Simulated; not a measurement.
Relaxation of a periodic cell of 17 atoms, LiNb$_{4}$Al$_{4}$Os$_{8}$ (host NbAlOs2, host structure Fm-3m, interstitial Li), to a largest force component of 0.08 eV/Å in at most 25 steps.

All numbers below come from DFT PBE, scalar-relativistic, plane waves, PAW. Settings: accuracy low, cutoff 420 eV, k mesh 2x2x2, fermi-dirac smearing 0.15 eV, no spin polarisation.

```xyz
17
Lattice="6.2126 0.0000 0.0000 0.0000 6.2126 0.0000 0.0000 0.0000 6.2126" Properties=species:S:1:pos:R:3
Al 3.106 3.106 3.106
Nb 0.000 0.000 0.000
Os 1.553 1.553 1.553
Os 4.659 4.659 4.659
Al 0.000 0.000 3.106
Nb 3.106 3.106 0.000
Os 4.659 4.659 1.553
Os 1.553 1.553 4.659
Al 0.000 3.106 0.000
Nb 3.106 0.000 3.106
Os 4.659 1.553 4.659
Os 1.553 4.659 1.553
Al 3.106 0.000 0.000
Nb 0.000 3.106 3.106
Os 1.553 4.659 4.659
Os 4.659 1.553 1.553
Li 0.006 0.757 1.469
```

**Question.** Where does it end, and by what steps?

**Answer.** It converged. The threshold is loose, so the end isn't yet a minimum. The force dipped under the threshold on the way, but the program's further checks kept it going. Limits of this set-up: coarse k mesh, a small cell, in which the defect meets its images, a typed lattice constant that wasn't relaxed here, low accuracy level. After 21 steps the energy has fallen by 5.200 eV; Li17 moved furthest, 0.81 Å. The start is strongly strained (largest force component 9 eV/Å).

| step | energy less start (eV) | largest force component (eV/Å) | accepted |
| --- | --- | --- | --- |
| 0 | 0.0000 | 8.905 | yes |
| 1 | -3.3193 | 4.208 | yes |
| 2 | -4.5781 | 1.432 | yes |
| 3 | -4.9479 | 1.396 | yes |
| 4 | -5.0925 | 0.379 | yes |
| 5 | -5.1469 | 0.273 | yes |
| 6 | -5.1777 | 0.436 | yes |
| 7 | -5.1959 | 0.122 | yes |
| 8 | -5.1984 | 0.041 | yes |
| 9 | -5.1985 | 0.031 | yes |
| 10 | -5.1985 | 0.034 | yes |
| 11 | -5.1977 | 0.129 | no |
| 12 | -5.1986 | 0.016 | yes |
| 13 | -5.1986 | 0.012 | yes |
| 14 | -5.1986 | 0.004 | yes |
| 15 | -5.1986 | 0.004 | yes |
| 16 | -5.1986 | 0.010 | yes |
| 17 | -5.1987 | 0.020 | yes |
| 18 | -5.1988 | 0.059 | yes |
| 19 | -5.1989 | 0.080 | yes |
| 20 | -5.1989 | 0.181 | no |
| 21 | -5.1996 | 0.075 | yes |

```xyz
17
Lattice="6.2126 0.0000 0.0000 0.0000 6.2126 0.0000 0.0000 0.0000 6.2126" Properties=species:S:1:pos:R:3
Al 3.103 3.136 3.029
Nb -0.003 0.036 -0.061
Os 1.683 1.718 1.334
Os 4.553 4.576 4.691
Al -0.075 -0.481 3.525
Nb 3.115 3.131 -0.079
Os 4.668 4.732 1.524
Os 1.527 1.535 4.527
Al -0.009 3.127 -0.073
Nb 3.086 0.047 3.007
Os 4.671 1.528 4.532
Os 1.527 4.739 1.518
Al 3.103 0.025 -0.083
Nb -0.003 3.120 3.020
Os 1.613 4.595 4.673
Os 4.590 1.662 1.390
Li 0.132 0.805 2.270
```

Whether the end is a true minimum wasn't checked by a vibrational analysis.

Run time: 110 s on 2 threads of Arm Neoverse V2, with other jobs on the host, peak memory 0.74 GiB.
